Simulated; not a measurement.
# C₅H₉AlO₄: single points with varied inputs, part 2 of 2

Gaussian basis; the settings change from run to run.

## (7) PBE0-DH/def2-TZVP

This run has charge -1, multiplicity 2, atoms shaken by 0.08 Å, density fitting with def2-universal-jkfit.

in.yaml

```yaml
crystal:
  periodic: [false, false, false]
  atoms:
    - {symbol: C, position_ang: [2.200247, -1.121099, -1.284343]}
    - {symbol: C, position_ang: [1.059535, -0.582771, -0.471156]}
    - {symbol: C, position_ang: [-0.208367, -0.470267, -1.148712]}
    - {symbol: C, position_ang: [-1.235034, -0.033779, -0.380561]}
    - {symbol: C, position_ang: [-2.553189, 0.185250, -0.823823]}
    - {symbol: O, position_ang: [-1.090218, 0.577666, 0.847695]}
    - {symbol: Al, position_ang: [0.475015, 0.565549, 1.940195]}
    - {symbol: O, position_ang: [0.239272, 0.047921, 3.134978]}
    - {symbol: O, position_ang: [0.713908, 2.417407, 1.855764]}
    - {symbol: O, position_ang: [1.390104, -0.122411, 0.636465]}
    - {symbol: H, position_ang: [2.917069, -0.408741, -1.489830]}
    - {symbol: H, position_ang: [2.030689, -1.531852, -2.262174]}
    - {symbol: H, position_ang: [2.498093, -1.962035, -0.877345]}
    - {symbol: H, position_ang: [-0.383427, -0.708267, -2.033747]}
    - {symbol: H, position_ang: [-2.579776, -0.343072, -2.090527]}
    - {symbol: H, position_ang: [-3.302163, -0.353435, -0.207949]}
    - {symbol: H, position_ang: [-2.924887, 1.188363, -1.049874]}
    - {symbol: H, position_ang: [0.099216, -0.823859, 3.432332]}
    - {symbol: H, position_ang: [0.985965, 2.965218, 2.580995]}
basis:
  gaussian: {orbitals: def2-TZVP, fitting: {mean_field: def2-universal-jkfit}}
total_charge: -1
magnetization: {spin_polarized: true, initial_magnetization: 1}
hamiltonian: {xc: {name: PBE0-DH}}
output: {forces: true}
```

Launch:

```console
> dft run in.yaml --threads 4 --pin off --events-out ev --progress --plain --max-ram 46080MiB --backend cuda --devices 0, --max-vram 37GiB
```

The log of the run (excerpt; [...] marks lines left out):

```text
Functional definition: PBE0-DH
  name "PBE0-DH"
  cite "Brémond & Adamo, J. Chem. Phys. 135, 024106 (2011) doi:10.1063/1.3604569"
  cite "Perdew, Burke & Ernzerhof, Phys. Rev. Lett. 77, 3865 (1996) doi:10.1103/PhysRevLett.77.3865"
[...]
973 factors; integrals over basis functions are off by at most 8.8e-1 eV
[...]
mean field -20095.33953157 eV, -738.4901066747 hartree, gradient 3.6e-6 eV, S^2 0.806889; 0 other end points of the search recorded, 0 dependent functions left out
14 core orbitals not correlated: weight in the atoms' cores, before any rotation towards them, 0.998 or more for the frozen orbitals, at most 0.001 for the correlated occupied ones
reference -20095.33956318 eV, -738.4901078366 hartree; 29, 28 occupied and 327, 328 virtual orbitals, 973 factors
second order -60.26749405 eV of doubles, -0.00000000 eV of singles
[...]
Atom 9 at     1.390104    -0.122411     0.636465 Å, force     1.832865     0.783177     4.043363 eV/Å
Atom 10 at     2.917069    -0.408741    -1.489830 Å, force     2.147675     1.519010     0.293510 eV/Å
Atom 11 at     2.030689    -1.531852    -2.262174 Å, force    -1.327490     0.268577    -0.891103 eV/Å
Atom 12 at     2.498093    -1.962035    -0.877345 Å, force     2.627647    -3.895446     2.900868 eV/Å
Atom 13 at    -0.383427    -0.708267    -2.033747 Å, force    -0.995465    -2.459616    -7.671080 eV/Å
Atom 14 at    -2.579776    -0.343072    -2.090527 Å, force    -0.367253     1.278302     3.724890 eV/Å
Atom 15 at    -3.302163    -0.353435    -0.207949 Å, force     0.161091     0.307666    -0.406989 eV/Å
Atom 16 at    -2.924887     1.188363    -1.049874 Å, force     0.366915     0.223282     0.525783 eV/Å
Atom 17 at     0.099216    -0.823859     3.432332 Å, force    -0.273316    -0.485816     0.928406 eV/Å
Atom 18 at     0.985965     2.965218     2.580995 Å, force     0.058983    -0.187145     0.232118 eV/Å
Dipole moment:     0.259632    -0.695495     0.352752 e Å
```

It took 9.5 s on 1 × H100 (card shared with other runs) with 4 threads of AMD EPYC 7R13, shared host; peak host memory 1.8 GiB.

Largest force 32.340 eV/Å, ⟨S²⟩ 0.807.

## (8) B2PLYP/aug-cc-pVDZ

This run has density fitting with cc-pVTZ-jkfit, the search for lower states set to light.

in.yaml

```yaml
crystal:
  periodic: [false, false, false]
  atoms:
    - {symbol: C, position_ang: [2.188687, -1.133510, -1.343641]}
    - {symbol: C, position_ang: [1.085172, -0.522907, -0.548479]}
    - {symbol: C, position_ang: [-0.200015, -0.417601, -1.080362]}
    - {symbol: C, position_ang: [-1.269771, 0.125099, -0.368479]}
    - {symbol: C, position_ang: [-2.629964, 0.192439, -0.975323]}
    - {symbol: O, position_ang: [-1.171839, 0.584114, 0.815444]}
    - {symbol: Al, position_ang: [0.350527, 0.785577, 1.791011]}
    - {symbol: O, position_ang: [0.258379, 0.026663, 3.312923]}
    - {symbol: O, position_ang: [0.800478, 2.427699, 1.773107]}
    - {symbol: O, position_ang: [1.402904, -0.124394, 0.618655]}
    - {symbol: H, position_ang: [2.981365, -0.392286, -1.472897]}
    - {symbol: H, position_ang: [1.854876, -1.484580, -2.318113]}
    - {symbol: H, position_ang: [2.618900, -1.964144, -0.779196]}
    - {symbol: H, position_ang: [-0.377294, -0.783994, -2.080722]}
    - {symbol: H, position_ang: [-2.662338, -0.239161, -1.973791]}
    - {symbol: H, position_ang: [-3.337498, -0.327493, -0.325144]}
    - {symbol: H, position_ang: [-2.945552, 1.237920, -1.017363]}
    - {symbol: H, position_ang: [0.019238, -0.886755, 3.444649]}
    - {symbol: H, position_ang: [0.992046, 2.893015, 2.584122]}
basis:
  gaussian: {orbitals: aug-cc-pVDZ, fitting: {mean_field: cc-pVTZ-jkfit}}
hamiltonian: {xc: {name: B2PLYP}}
scf: {lower_state_search: light}
output: {forces: true}
```

Launched as before.

The log of the run (excerpt; [...] marks lines left out):

```text
Functional definition: B2PLYP
  name "B2PLYP"
  cite "Grimme, J. Chem. Phys. 124, 034108 (2006) doi:10.1063/1.2148954"
  cite "Becke, Phys. Rev. A 38, 3098 (1988) doi:10.1103/PhysRevA.38.3098"
  cite "Lee, Yang & Parr, Phys. Rev. B 37, 785 (1988) doi:10.1103/PhysRevB.37.785"
[...]
1102 factors; integrals over basis functions are off by at most 2.2e-1 eV
[...]
mean field -20095.26315699 eV, -738.4872999608 hartree, gradient 4.8e-6 eV, S^2 0.000000; 0 other end points of the search recorded, 0 dependent functions left out
14 core orbitals not correlated: weight in the atoms' cores, before any rotation towards them, 1.000 or more for the frozen orbitals, at most 0.000 for the correlated occupied ones
reference -20095.26343825 eV, -738.4873102971 hartree; 28, 28 occupied and 273, 273 virtual orbitals, 1102 factors
second order -51.54964228 eV of doubles, -0.00000000 eV of singles
[...]
Atom 9 at     1.402904    -0.124394     0.618655 Å, force     0.517228     0.044204     0.494286 eV/Å
Atom 10 at     2.981365    -0.392286    -1.472897 Å, force     0.148124     0.141402    -0.037623 eV/Å
Atom 11 at     1.854876    -1.484580    -2.318113 Å, force    -0.069308    -0.070078    -0.195134 eV/Å
Atom 12 at     2.618900    -1.964144    -0.779196 Å, force     0.075772    -0.168075     0.100209 eV/Å
Atom 13 at    -0.377294    -0.783994    -2.080722 Å, force    -0.035884    -0.072952    -0.206582 eV/Å
Atom 14 at    -2.662338    -0.239161    -1.973791 Å, force    -0.004214    -0.087599    -0.200410 eV/Å
Atom 15 at    -3.337498    -0.327493    -0.325144 Å, force    -0.136083    -0.110220     0.116046 eV/Å
Atom 16 at    -2.945552     1.237920    -1.017363 Å, force    -0.059058     0.198769    -0.021285 eV/Å
Atom 17 at     0.019238    -0.886755     3.444649 Å, force    -0.053107    -0.215251     0.075384 eV/Å
Atom 18 at     0.992046     2.893015     2.584122 Å, force     0.056652     0.154006     0.183881 eV/Å
Dipole moment:    -0.240553    -0.637777    -0.865235 e Å
```

Wall time 6 s (1 × H100 (card shared with other runs) with 4 threads of AMD EPYC 7R13, shared host); peak host memory 1.5 GiB.

Largest force 0.804 eV/Å, dipole 5.29 D.

## (9) wB97X/cc-pVTZ

This run has charge +1, multiplicity 2, density fitting with def2-universal-jkfit, high accuracy.

Edit in.yaml of step 8 so:

```diff
@@ -23,5 +23,6 @@
 basis:
-  gaussian: {orbitals: aug-cc-pVDZ, fitting: {mean_field: cc-pVTZ-jkfit}}
-hamiltonian: {xc: {name: B2PLYP}}
-scf: {lower_state_search: light}
-output: {forces: true}
+  gaussian: {orbitals: cc-pVTZ, fitting: {mean_field: def2-universal-jkfit}}
+total_charge: 1
+magnetization: {spin_polarized: true, initial_magnetization: 1}
+hamiltonian: {xc: {name: wB97X}}
+accuracy: high
```

Launched as before.

The log of the run (excerpt; [...] marks lines left out):

```text
Functional definition: wB97X
  name "wB97X"
  cite "Chai & Head-Gordon, J. Chem. Phys. 128, 084106 (2008) doi:10.1063/1.2834918"
  cite "Becke, J. Chem. Phys. 107, 8554 (1997) doi:10.1063/1.475007"
[...]
  # The coefficients of nought are those of the uniform gas.
[...]
      + exact_x_lr(omega)
[...]
      + integral(e_c_pw_opposite_spin*poly(b97_u_opposite, 1, cos1, cos2, cos3, cos4))
973 factors; integrals over basis functions are off by at most 9.3e-1 eV
973 factors; integrals over basis functions are off by at most 3.9e-7 eV
[...]
mean field -20115.30209125 eV, -739.2237172118 hartree, gradient 3.4e-8 eV, S^2 0.769231; 4 other end points of the search recorded, 0 dependent functions left out
reference -20115.30208610 eV, -739.2237170229 hartree; 42, 41 occupied and 388, 389 virtual orbitals, 973 factors
Total energy: -20115.30208610 eV, -739.2237170229 hartree
```

Run time: 16 s. Hardware: 1 × H100 (card shared with other runs) with 4 threads of AMD EPYC 7R13, shared host; peak host memory 1.9 GiB.

⟨S²⟩ 0.769.

## (10) revPBE/def2-mTZVP

Options: atoms shaken by 0.08 Å, finite nuclei.

in.yaml

```yaml
crystal:
  periodic: [false, false, false]
  atoms:
    - {symbol: C, position_ang: [2.220893, -1.186169, -1.369201]}
    - {symbol: C, position_ang: [1.158191, -0.534230, -0.494942]}
    - {symbol: C, position_ang: [-0.042387, -0.557953, -1.052950]}
    - {symbol: C, position_ang: [-1.387184, 0.078772, -0.339360]}
    - {symbol: C, position_ang: [-2.611367, 0.145749, -1.015709]}
    - {symbol: O, position_ang: [-1.188703, 0.555148, 0.850108]}
    - {symbol: Al, position_ang: [0.365860, 0.842350, 1.766285]}
    - {symbol: O, position_ang: [0.382754, 0.058097, 3.238857]}
    - {symbol: O, position_ang: [0.846654, 2.463036, 1.801737]}
    - {symbol: O, position_ang: [1.452954, -0.230010, 0.644151]}
    - {symbol: H, position_ang: [3.095406, -0.240641, -1.581407]}
    - {symbol: H, position_ang: [1.974240, -1.576433, -2.451827]}
    - {symbol: H, position_ang: [2.502535, -1.792764, -0.821804]}
    - {symbol: H, position_ang: [-0.336061, -0.845824, -2.194424]}
    - {symbol: H, position_ang: [-2.672457, -0.348949, -1.965265]}
    - {symbol: H, position_ang: [-3.286732, -0.307452, -0.345997]}
    - {symbol: H, position_ang: [-2.842338, 1.174444, -0.989731]}
    - {symbol: H, position_ang: [0.056753, -0.848741, 3.535007]}
    - {symbol: H, position_ang: [0.976368, 2.831008, 2.376458]}
basis:
  gaussian: {orbitals: def2-mTZVP, nuclear_model: gaussian}
hamiltonian: {xc: {name: revPBE}}
```

Launch:

```console
> dft run in.yaml --threads 4 --pin off --events-out ev --progress --plain --max-ram 46080MiB --backend cpu
```

The log of the run:

```text
Functional definition: revPBE
  name "revPBE"
  cite "Zhang & Yang, Phys. Rev. Lett. 80, 890 (1998) doi:10.1103/PhysRevLett.80.890"
  cite "Perdew, Burke & Ernzerhof, Phys. Rev. Lett. 77, 3865 (1996) doi:10.1103/PhysRevLett.77.3865"
  parameter kappa = 1.245
  parameter beta = 0.06672455060314922
  exchange = pbe_x(kappa = kappa, mu = beta*pi^2/3)
  correlation = pbe_c(beta = beta)
2155 factors; their error is unknown
mean field evaluation 1: about -20078.5645 eV, gradient 1.4e2 eV
mean field evaluation 2: about -19931.0335 eV, gradient 2.7e2 eV
mean field evaluation 4: about -20111.6847 eV, gradient 3.0e1 eV
mean field evaluation 8: about -20113.7284 eV, gradient 1.0e0 eV
mean field evaluation 16: about -20113.6435 eV, gradient 1.1e-2 eV
mean field -20113.64346515 eV, -739.1627638272 hartree, gradient 7.4e-5 eV, S^2 0.000000; 0 other end points of the search recorded, 0 dependent functions left out
reference -20113.64354260 eV, -739.1627666731 hartree; 42, 42 occupied and 198, 198 virtual orbitals, 2155 factors
Total energy: -20113.64354260 eV, -739.1627666731 hartree
```

Wall time 2.8 s (4 threads of AMD EPYC 7R13, shared host).

## (11) All runs side by side

```tsv
level	charge	multiplicity	geometry	functions	energy (eV)	time
SPW92/x2c-TZVPPall	-1	2	relaxed	447	-20012.726	9 s
RPBE/ANO-RCC-VTZP	1	2	relaxed	430	-20139.322	27 s
RPA/aug-cc-pVTZ	0	3	relaxed	671	-20094.214	38 s
BHLYP/def2-mTZVP	0	1	relaxed	240	-20121.082	6.5 s
PBE0/def2-TZVP	0	1	relaxed	370	-20110.503	11 s
PBE0-DH/def2-TZVP	-1	2	shaken	370	-20102.873	9.5 s
B2PLYP/aug-cc-pVDZ	0	1	relaxed	315	-20109.182	6 s
wB97X/cc-pVTZ	1	2	relaxed	430	-20115.302	16 s
revPBE/def2-mTZVP	0	1	shaken	240	-20113.644	2.8 s
```

## (12) Summary of results

This closing draws on all 2 parts.

```
                                         quantity                     value
                                             runs                         9
                                         quickest  revPBE/def2-mTZVP, 2.8 s
                                          slowest     RPA/aug-cc-pVTZ, 38 s
spread of total energies, same state and geometry                   11.9 eV
                  dipole, same state and geometry            5.29 to 5.57 D
```

What this shows: Run time spans a factor of 14, from revPBE/def2-mTZVP to RPA/aug-cc-pVTZ. The jobs differ in tasks and options as well as level. Total energies at one charge and spin differ by 12 eV between levels, so only differences within one level mean anything. At the PBE0-D4/def2-TZVP geometry and in the same state, the sound runs without point charges leave forces up to 0.80 eV/Å (B2PLYP/aug-cc-pVDZ).
